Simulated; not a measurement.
# NaZr3Sc: from a guess to a relaxed structure, part 3 of 3

The task: take a trial cell of NaZr3Sc to zero force and stress.

DFT PBE, scalar-relativistic, plane waves, PAW.

## Step 4: Spin check on a coarse mesh

Input file input.yaml:

```yaml
crystal:
  lattice:
    - [5.0434966399, 0.0, 0.0]
    - [0.0, 5.0434966399, 0.0]
    - [0.0, 0.0, 5.0434966399]
  atoms:
    - { symbol: Na, position: [0.0, 0.0, 0.0] }
    - { symbol: Zr, position: [0.0, 0.5, 0.0], spin: 1.0 }
    - { symbol: Zr, position: [0.0, 0.0, 0.5], spin: 1.0 }
    - { symbol: Zr, position: [0.5, 0.0, 0.0], spin: 1.0 }
    - { symbol: Sc, position: [0.5, 0.5, 0.5], spin: 1.0 }
basis:
  ecutwfc: 420
kpoints:
  mp_grid: { grid: [4, 4, 4] }
hamiltonian:
  xc: pbe
scf:
  occupations: { method: gaussian, width: 0.1 }
  lower_state_search: "off"
output:
  forces: true
  stress: true
  eigenvalues: true
  populations: true
magnetization:
  spin_polarized: true
```

On the command line:

```sh
> dft run input.yaml --threads 1 --pin off --max-ram 2560MiB --backend cpu --events-out ev --progress --plain --runs-dir out
```

What it wrote, cut to the lines that bear on the results:

```text
[...]
SCF converged after 20 iterations
Magnetization: -0.0000 μB (28.0000 up, 28.0000 down)
Absolute magnetization: 0.0000 μB (∫|ρ↑−ρ↓|, with the PAW one-centre terms)
Spin contamination: 0.0000 ħ² per cell (⟨S²⟩ above its minimum at these occupations)
[...]
        0.000000       0.287256       0.000000
        0.000000       0.000000       0.287256
  P = ⅓ Tr σ = 0.2873 GPa (2.873 kbar)
--- Band table (eV; the first three rows and the last of 20) ---
[...]
--- Löwdin populations: 5 sites ---
  site symbol       q [e]    m [muB]
     0     Na      8.6429    -0.0000
     1     Zr     12.0661    -0.0000
     2     Zr     12.0661    -0.0000
     3     Zr     12.0661    -0.0000
     4     Sc     10.5311     0.0000
  spilling = 0.011210 (of n_electrons = 56.000000)
```

Wall time 5.8 s (1 thread of Intel Xeon 6975P-C (Granite Rapids), shared host); peak memory 0.5 GiB.

Site by site:

| atom | Löwdin electrons |
| --- | --- |
| Na1 | 8.64 |
| Zr2 | 12.07 |
| Zr3 | 12.07 |
| Zr4 | 12.07 |
| Sc5 | 10.53 |

The Löwdin counts miss 0.63 of the 56 electrons, which the atomic orbitals do not span, so they are no charges.

The same cell is solved with trial moments on Sc and Zr. The largest site moment that stays is 0.00 μB and the cell's total 0.00 μB. The workflow keeps spin only above 0.25 μB on a site, so the next run goes without spin.

## Step 5: Relaxation on the finer mesh

The end of the coarse run is made exact in the group found at a tolerance of 0.06 Å and reduced to its primitive cell.

Input file input.yaml:

```yaml
crystal:
  lattice:
    - [5.0434966399, 0.0, 0.0]
    - [0.0, 5.0434966399, 0.0]
    - [0.0, 0.0, 5.0434966399]
  atoms:
    - { symbol: Na, position: [0.0, 0.0, 0.0] }
    - { symbol: Zr, position: [0.0, 0.5, 0.0] }
    - { symbol: Zr, position: [0.0, 0.0, 0.5] }
    - { symbol: Zr, position: [0.5, 0.0, 0.0] }
    - { symbol: Sc, position: [0.5, 0.5, 0.5] }
basis:
  ecutwfc: 420
kpoints:
  mp_grid: { grid: [8, 8, 8] }
hamiltonian:
  xc: pbe
scf:
  occupations: { method: gaussian, width: 0.1 }
output:
  forces: true
  stress: true
  eigenvalues: true
relax:
  adjacent_minimum: "off"
  f_tol: 0.01
  max_steps: 80
  cell: { stress_tol: 0.05 }
```

On the command line:

```sh
> dft run input.yaml --threads 1 --pin off --max-ram 2560MiB --backend cpu --events-out ev --progress --plain --runs-dir out
```

What it wrote:

```text
Warning: RAYON_NUM_THREADS=1 ignored (pool sized by the plan → 1); use --threads N
Engine: dft, x86_64-unknown-linux-gnu
Pseudopotentials: kind: paw
Pseudopotential: Na, paw, valence charge 9, recommended cutoff 420 eV (normal), Na.paw
Pseudopotential: Zr, paw, valence charge 12, recommended cutoff 420 eV (normal), Zr.paw
Pseudopotential: Sc, paw, valence charge 11, recommended cutoff 420 eV (normal), Sc.paw
Functional definition: PBE
  parameter kappa = 0.804
  parameter beta = 0.06672455060314922
  exchange = pbe_x(kappa = kappa, mu = beta*pi^2/3)
  correlation = pbe_c(beta = beta)
Crystal: 5 atoms, lattice volume = 128.291 Å³
Basis set: ecut = 420 eV, 2517 PW (Γ), exchange–correlation on 72×72×72 points (8 copies of the dense FFT grid, shifted against one another)
Bands: 34, of which v1, the nominal top of the filled ones, is band 28 counted from 1 (27 counted from 0)
Symmetry: 48 space group operations
Space group: Pm-3m (ITA 221), of the structure as read, at distance tolerance 5.0e-5 Å
k-points: 35 of 512
Non-local potential: Na, projectors of the file, l = 0: 3, l = 1: 2, l = 2: 1
Non-local potential: Zr, projectors of the file, l = 0: 3, l = 1: 2, l = 2: 2, l = 3: 2
Non-local potential: Sc, projectors of the file, l = 0: 3, l = 1: 2, l = 2: 3, l = 3: 1
PAW form: soft (Blöchl's): semilocal exchange-correlation on the pseudo side does not see the compensation charge
PAW one-centre angular grid: Na, 110 points (default); XC on 64 Gauss nodes
PAW one-centre angular grid: Zr, 590 points (default); XC on 64 Gauss nodes
PAW one-centre angular grid: Sc, 590 points (default); XC on 64 Gauss nodes
Initial density: superposition of atomic densities (neutral atoms: chi_scale 0, normalization atom), corrected by the library's trained network
Initial wavefunctions: pseudopotential atomic-orbital guess
Functional: x = pbe(κ = 0.804, μ = 0.2195149727645171), c = pbe(β = 0.06672455060314922)
SCF iter   1: F=—  HF=-16167.557827 eV  |F-HF|=—  |Δ(HF+E_count)|=         —  Δρ=2.47e-2  dr2=2.76e0  ethr=1.77e-3  ⟨swp⟩=4.1  Hψ=4418  notcnv=0
preconditioner: auto → Kerker (q_TF=auto, 2.376 Å⁻¹)  [metal: Δε(μ)=0.008 eV  Ē_g=2.006 eV  σ=0.100 eV  W_gap=0.04  n_scr=26 (ndim 8)  ℏωp=13.1 eV  f_vac=0.000  D(μ)=10.92/eV (n_scr^D=122)]
SCF iter   2: F=—  HF=-16167.373238 eV  |F-HF|=—  |Δ(HF+E_count)|=   1.85e-1  Δρ=1.01e-2  dr2=5.26e-1  ethr=1.77e-3  ⟨swp⟩=1.9  Hψ=1574  notcnv=0  defer=1
SCF iter   3: F=—  HF=-16167.323668 eV  |F-HF|=—  |Δ(HF+E_count)|=   4.96e-2  Δρ=2.30e-3  dr2=2.31e-2  ethr=9.40e-4  ⟨swp⟩=2.1  Hψ=1548  notcnv=0  defer=6
SCF iter   4: F=—  HF=-16167.320738 eV  |F-HF|=—  |Δ(HF+E_count)|=   2.93e-3  Δρ=7.30e-4  dr2=5.77e-4  ethr=4.12e-5  ⟨swp⟩=2.0  Hψ=1370  notcnv=0  defer=6
SCF iter   5: F=—  HF=-16167.320662 eV  |F-HF|=—  |Δ(HF+E_count)|=   7.54e-5  Δρ=2.98e-4  dr2=2.30e-4  ethr=1.03e-6  ⟨swp⟩=2.0  Hψ=2177  notcnv=0  defer=6
SCF iter   6: F=—  HF=-16167.320629 eV  |F-HF|=—  |Δ(HF+E_count)|=   3.38e-5  Δρ=7.47e-5  dr2=1.59e-5  ethr=4.11e-7  ⟨swp⟩=2.0  Hψ=2121  notcnv=0  defer=6
SCF iter   7: F=—  HF=-16167.320539 eV  |F-HF|=—  |Δ(HF+E_count)|=   8.92e-5  Δρ=1.53e-5  dr2=5.60e-7  ethr=2.84e-8  ⟨swp⟩=1.9  Hψ=1348  notcnv=0  defer=8
SCF iter   8: F=-16167.320539 eV  HF=-16167.320539 eV  |F-HF|=1.25e-8  |Δ(HF+E_count)|=   4.84e-8  Δρ=2.54e-6  dr2=1.78e-8  ethr=1.79e-10  ⟨swp⟩=6.7  Hψ=4287  notcnv=0
SCF 1 converged in 8 iterations: F = -16167.320539 eV  dr2 = 1.78e-8
relax step   1: F+E_penalty+E_count = -16167.32053936 eV  Δ(F+E_penalty+E_count) = +0.000e0 eV  max|allowed force component| = 6.306e-29 eV/Å  Δτ_max = 0.0000 Å  P = +0.397 GPa  Ω = 128.291 Å³  (8 SCF iters, dr2 threshold 1.00e-7 eV, accepted)
Crystal: 5 atoms, lattice volume = 129.255 Å³
Initial density: handed on by an earlier stage of this run
Initial wavefunctions: those handed on with the density
iter 1 solved again at ethr=1.20e-6 eV; its pass at ethr=3.10e-3 eV (dr2=6.70e-4 eV) is discarded
SCF iter   1: F=—  HF=-16167.321733 eV  |F-HF|=—  |Δ(HF+E_count)|=         —  Δρ=4.26e-4  dr2=6.98e-4  ethr=1.20e-6  ⟨swp⟩=2.0  Hψ=5920  notcnv=0
preconditioner: auto → Kerker (q_TF=auto, 2.373 Å⁻¹)  [metal: Δε(μ)=0.005 eV  Ē_g=2.056 eV  σ=0.100 eV  W_gap=0.03  n_scr=26 (ndim 8)  ℏωp=13.1 eV  f_vac=0.000  D(μ)=11.03/eV (n_scr^D=122)]
SCF iter   2: F=—  HF=-16167.321665 eV  |F-HF|=—  |Δ(HF+E_count)|=   6.82e-5  Δρ=1.83e-4  dr2=1.25e-4  ethr=1.20e-6  ⟨swp⟩=1.8  Hψ=1246  notcnv=0
SCF iter   3: F=—  HF=-16167.321558 eV  |F-HF|=—  |Δ(HF+E_count)|=   1.07e-4  Δρ=4.64e-5  dr2=4.10e-6  ethr=2.23e-7  ⟨swp⟩=2.0  Hψ=1364  notcnv=0
iter 4 did not close the SCF: its close was put off for the readings that it lacked (scf_convergence_deferred on its scf_iter line)
SCF iter   4: F=-16167.321557 eV  HF=-16167.321557 eV  |F-HF|=7.08e-8  |Δ(HF+E_count)|=   1.05e-6  Δρ=1.01e-5  dr2=1.57e-7  ethr=7.32e-9  ⟨swp⟩=2.0  Hψ=1526  notcnv=0
iter 5 did not close the SCF: its close was put off for the readings that it lacked (scf_convergence_deferred on its scf_iter line)
SCF iter   5: F=-16167.321557 eV  HF=-16167.321557 eV  |F-HF|=7.25e-9  |Δ(HF+E_count)|=   4.30e-8  Δρ=2.62e-6  dr2=6.10e-9  ethr=2.80e-10  ⟨swp⟩=2.1  Hψ=2117  notcnv=0
SCF iter   6: F=-16167.321557 eV  HF=-16167.321557 eV  |F-HF|=5.46e-12  |Δ(HF+E_count)|=   3.18e-9  Δρ=6.97e-7  dr2=3.52e-10  ethr=1.09e-11  ⟨swp⟩=1.3  Hψ=3616  notcnv=0
SCF 2 converged in 6 iterations: F = -16167.321557 eV  dr2 = 3.52e-10
relax step   2: F+E_penalty+E_count = -16167.32155735 eV  Δ(F+E_penalty+E_count) = -1.018e-3 eV  max|allowed force component| = 4.302e-29 eV/Å  Δτ_max = 0.0000 Å  P = -0.026 GPa  Ω = 129.255 Å³  energy of the carried Pulay correction = -9.029e-5 eV  (6 SCF iters, dr2 threshold 3.94e-7 eV, accepted)
Initial wavefunctions: pseudopotential atomic-orbital guess (no wavefunctions were taken with the density)
iter 1 solved again at ethr=1.89e-8 eV; its pass at ethr=3.10e-3 eV (dr2=1.06e-5 eV) is discarded
SCF iter   1: F=—  HF=-16167.321674 eV  |F-HF|=—  |Δ(HF+E_count)|=         —  Δρ=1.10e-4  dr2=3.55e-7  ethr=1.89e-8  ⟨swp⟩=3.7  Hψ=8230  notcnv=0
preconditioner: auto → Kerker (q_TF=auto, 2.373 Å⁻¹)  [metal: Δε(μ)=0.005 eV  Ē_g=2.057 eV  σ=0.100 eV  W_gap=0.03  n_scr=26 (ndim 8)  ℏωp=13.1 eV  f_vac=0.000  D(μ)=11.02/eV (n_scr^D=122)]
SCF iter   2: F=—  HF=-16167.321631 eV  |F-HF|=—  |Δ(HF+E_count)|=   4.27e-5  Δρ=5.58e-5  dr2=8.64e-8  ethr=6.33e-10  ⟨swp⟩=2.0  Hψ=2146  notcnv=0
SCF iter   3: F=—  HF=-16167.321647 eV  |F-HF|=—  |Δ(HF+E_count)|=   1.65e-5  Δρ=3.02e-6  dr2=1.51e-9  ethr=1.54e-10  ⟨swp⟩=2.0  Hψ=1508  notcnv=0
SCF iter   4: F=—  HF=-16167.321647 eV  |F-HF|=—  |Δ(HF+E_count)|=   4.00e-8  Δρ=3.63e-7  dr2=5.69e-11  ethr=2.71e-12  ⟨swp⟩=2.0  Hψ=2129  notcnv=0
iter 5 did not close the SCF: its close was put off for the readings that it lacked (scf_convergence_deferred on its scf_iter line)
SCF iter   5: F=-16167.321647 eV  HF=-16167.321647 eV  |F-HF|=9.09e-12  |Δ(HF+E_count)|=  2.80e-10  Δρ=1.10e-7  dr2=9.78e-12  ethr=1.00e-12  ⟨swp⟩=1.0  Hψ=1190  notcnv=0
iter 6 did not close the SCF: its close was put off for the readings that it lacked (scf_convergence_deferred on its scf_iter line)
SCF iter   6: F=-16167.321647 eV  HF=-16167.321647 eV  |F-HF|=3.64e-12  |Δ(HF+E_count)|=  1.46e-11  Δρ=2.73e-8  dr2=1.19e-12  ethr=1.00e-12  ⟨swp⟩=1.0  Hψ=1190  notcnv=0
iter 7 did not close the SCF: its close was put off for the readings that it lacked (scf_convergence_deferred on its scf_iter line)
SCF iter   7: F=-16167.321647 eV  HF=-16167.321647 eV  |F-HF|=1.82e-12  |Δ(HF+E_count)|=  7.28e-12  Δρ=5.51e-9  dr2=5.67e-14  ethr=1.00e-12  ⟨swp⟩=1.0  Hψ=1190  notcnv=0
iter 8 did not close the SCF: its close was put off for the readings that it lacked (scf_convergence_deferred on its scf_iter line)
SCF iter   8: F=-16167.321647 eV  HF=-16167.321647 eV  |F-HF|=7.28e-12  |Δ(HF+E_count)|=  7.28e-12  Δρ=1.33e-9  dr2=1.83e-15  ethr=1.00e-12  ⟨swp⟩=1.0  Hψ=1190  notcnv=0
SCF iter   9: F=-16167.321647 eV  HF=-16167.321647 eV  |F-HF|=3.64e-12  |Δ(HF+E_count)|=    0.00e0  Δρ=2.55e-10  dr2=2.10e-16  ethr=1.00e-12  ⟨swp⟩=1.0  Hψ=2520  notcnv=0
SCF 3 converged in 9 iterations: F = -16167.321647 eV  dr2 = 2.10e-16
relax step   3: F+E_penalty+E_count = -16167.32164736 eV  Δ(F+E_penalty+E_count) = -9.001e-5 eV  max|allowed force component| = 7.647e-29 eV/Å  Δτ_max = 0.0000 Å  P = -0.026 GPa  Ω = 129.255 Å³  stress off target by 2.64e-2 GPa  SCF on the basis re-selected at this cell (its energy is not comparable with the rows above)  (9 SCF iters)
basis re-selected at this cell: Δ(F+E_penalty+E_count) = -9.001e-5 eV, ΔP = -0.000 GPa vs the last step (what re-selecting the basis moved, of the pressure what is left beyond the Pulay correction that the steps carried, after the strain that the cell walked since its last selection, with what the two solves' SCF thresholds leave and, on support functions, any second-order correction that the steps lacked; it is no measure of the basis error at this ecutwfc). This SCF's stress stands 2.64e-2 GPa from its target on what of the cell is left free (relax.cell.stress_tol is 5.00e-2 GPa) and its largest allowed force component is 7.65e-29 eV/Å (relax.f_tol is 1.00e-2 eV/Å): within both
SCF converged after 9 iterations
Free energy (F): -16167.321647 eV
Harris-Foulkes:  -16167.321647 eV  (|F-HF|=3.64e-12)
Internal energy: -16167.266557 eV  (E = F + TS)
E sigma→0 (E₀):  -16167.294102 eV
Entropy (-TS):   -0.055090 eV (-11.018 meV/atom)
Fermi energy:    9.662740 eV
--- Per-component energies (eV) ---
  E_band       = -793.507152
  E_kinetic    = 1368.479234
  E_local      = -4586.266668  (includes V_loc(G=0)·N_el)
  E_nonlocal   = 441.617965
  E_hartree    = 1560.824321
  E_xc         = -622.127651
  E_vxc        = -743.791199  (∫ρ·V_xc dr)
  E_paw        = -10079.978819  (= ΣΔE_a)
  E_vpaw       = -395.195201  (= ΣTr[D̂ρ^β])
  E_aug_tail   = 0.000073  (compensation charges beyond the density's cutoff)
  E_ewald      = -4249.815013
  E_smearing   = -0.055090  (= −TS)
  E_closure    = 0.000000  (closes the sum)
  Σ components = -16167.321647   (vs F -16167.321647, Δ=0.00e0)
--- Forces (eV/Å), atoms counted from 1 ---
  atom   1  Na    -0.00000000     0.00000000     0.00000000
  atom   2  Zr     0.00000000    -0.00000000    -0.00000000
  atom   3  Zr     0.00000000     0.00000000    -0.00000000
  atom   4  Zr    -0.00000000    -0.00000000     0.00000000
  atom   5  Sc     0.00000000     0.00000000     0.00000000
  max |Σ_I F_I| component: 1.23e-28 eV/Å
--- Stress (GPa, compression-positive) ---
       -0.026426      -0.000000       0.000000
       -0.000000      -0.026426      -0.000000
        0.000000      -0.000000      -0.026426
  P = ⅓ Tr σ = -0.0264 GPa (-0.264 kbar)
--- Band table (eV; the first three rows and the last of 35) ---
  k-point 0: bands = ["-43.3852", "-40.6068", "-39.5265", "-39.5020", "-39.5020", "-19.1677", "-19.1677", "-19.1677", "-17.8647", "-17.8647", "-17.8647", "-17.4503", "-17.4503", "-17.4503", "-17.4335", "-17.4335", "-17.4335", "-15.1532", "-15.1532", "-15.1532", "4.8177", "7.7712", "8.1326", "8.1326", "8.2584", "8.2584", "8.2584", "10.4994", "10.4994", "10.4994", "11.1001", "11.1001", "11.1001", "11.5764"]
  k-point 1: bands = ["-43.3850", "-40.6068", "-39.5259", "-39.5033", "-39.5020", "-19.1675", "-19.1675", "-19.1675", "-17.8614", "-17.8614", "-17.8376", "-17.4518", "-17.4518", "-17.4507", "-17.4383", "-17.4356", "-17.4356", "-15.1841", "-15.1537", "-15.1537", "4.9354", "7.8199", "8.1239", "8.2312", "8.3096", "8.3238", "8.3238", "10.4009", "10.5525", "10.5525", "10.8375", "10.8489", "10.8489", "11.5184"]
  k-point 2: bands = ["-43.3843", "-40.6067", "-39.5241", "-39.5066", "-39.5020", "-19.1669", "-19.1669", "-19.1669", "-17.8531", "-17.8531", "-17.7667", "-17.4568", "-17.4568", "-17.4531", "-17.4517", "-17.4395", "-17.4395", "-15.2609", "-15.1548", "-15.1548", "5.2781", "7.7167", "8.2342", "8.4532", "8.5038", "8.5155", "8.5155", "10.1471", "10.3249", "10.3249", "10.4491", "10.7295", "10.7295", "11.2838"]
  k-point 34: bands = ["-43.3797", "-40.6066", "-39.5144", "-39.5144", "-39.5144", "-19.1699", "-19.1699", "-19.1699", "-17.8120", "-17.5590", "-17.5590", "-17.5590", "-17.5466", "-17.5466", "-17.3763", "-17.3763", "-17.3763", "-15.3878", "-15.3878", "-15.3878", "7.4136", "7.4136", "7.4136", "7.5734", "9.8585", "9.8585", "9.8585", "10.2854", "10.3428", "10.3428", "10.3428", "10.3588", "10.3588", "10.3588"]
--- Relaxed structure (2 steps of the walk, 2 accepted, 1 SCFs on fresh bases) ---
  F+E_penalty+E_count = -16167.32164736 eV   max|allowed force component| = 7.647e-29 eV/Å   (the final SCF, on the basis selected at the relaxed cell)
  cell:  # Å, volume = 129.2552 Å³
    - [5.056104524312216, 4.81482486096809e-35, -4.81482486096809e-35]
    - [4.81482486096809e-35, 5.056104524312216, 0.0]
    - [-4.81482486096809e-35, 0.0, 5.056104524312216]
  atoms:
    - { symbol: Na, position: [-7.319060545295401e-36, 7.992792001740731e-37, 7.557725563076773e-37] }
    - { symbol: Zr, position: [-5.568850414898676e-37, 0.49999999999999994, -5.3699629000808644e-37] }
    - { symbol: Zr, position: [2.3866501778137183e-37, -1.8894313907691932e-37, 0.49999999999999994] }
    - { symbol: Zr, position: [0.49999999999999994, -3.878306538947294e-37, -5.369962900080863e-37] }
    - { symbol: Sc, position: [0.49999999999999994, 0.49999999999999994, 0.49999999999999994] }
```

It took 15 s on 1 thread of Intel Xeon 6975P-C (Granite Rapids), shared host; peak memory 0.54 GiB.

Step by step:

| step | energy from step 1 (eV/cell) | largest force component (eV/Å) | pressure (GPa) | volume (Å³) |
| --- | --- | --- | --- | --- |
| 1 | 0.0000 | 0.0000 | 0.40 | 128.29 |
| 2 | -0.0010 | 0.0000 | -0.03 | 129.26 |
| 3 | -0.0011 | 0.0000 | -0.03 | 129.26 |

Step 1 is the start. Step 3 repeats the geometry before it on a plane-wave basis chosen anew for that cell, so its energy need not be comparable with the rows above.

|  | before | after | change |
| --- | --- | --- | --- |
| a (Å) | 5.043 | 5.056 | +0.2 % |
| b (Å) | 5.043 | 5.056 | +0.2 % |
| c (Å) | 5.043 | 5.056 | +0.2 % |
| volume (Å³/atom) | 25.66 | 25.85 | +0.8 % |
| shortest distance (Å) | 2.522 | 2.528 | +0.2 % |
| space group (0.01 Å) | Pm-3m | Pm-3m | same |

The run keeps the 48 symmetry operations of the start, so it could not have lowered the symmetry.

## Step 6: What came out

What follows sums up all 3 parts. Changes of volume or cell count from the first structure of part 1.

```
                              quantity                                                                      value
symmetry at the end (tolerance 0.05 Å)                                                space group Pm-3m (No. 221)
                     conventional cell  a = 5.056 Å, b = 5.056 Å, c = 5.056 Å, α = 90.00°, β = 90.00°, γ = 90.00°
                                volume                                                              25.85 Å³/atom
              energy over the elements                                                              +1.29 eV/atom
                       gap on the mesh                                                               none (metal)
```

**Reading.** The space group Pm-3m (No. 221) is kept, and the volume per atom grows by 45.1 % from the first guess. With a positive formation energy it can't be a ground state. No finished test with a distortion of lower symmetry is shown, so the end may be a saddle point. Other magnetic orders were not searched.
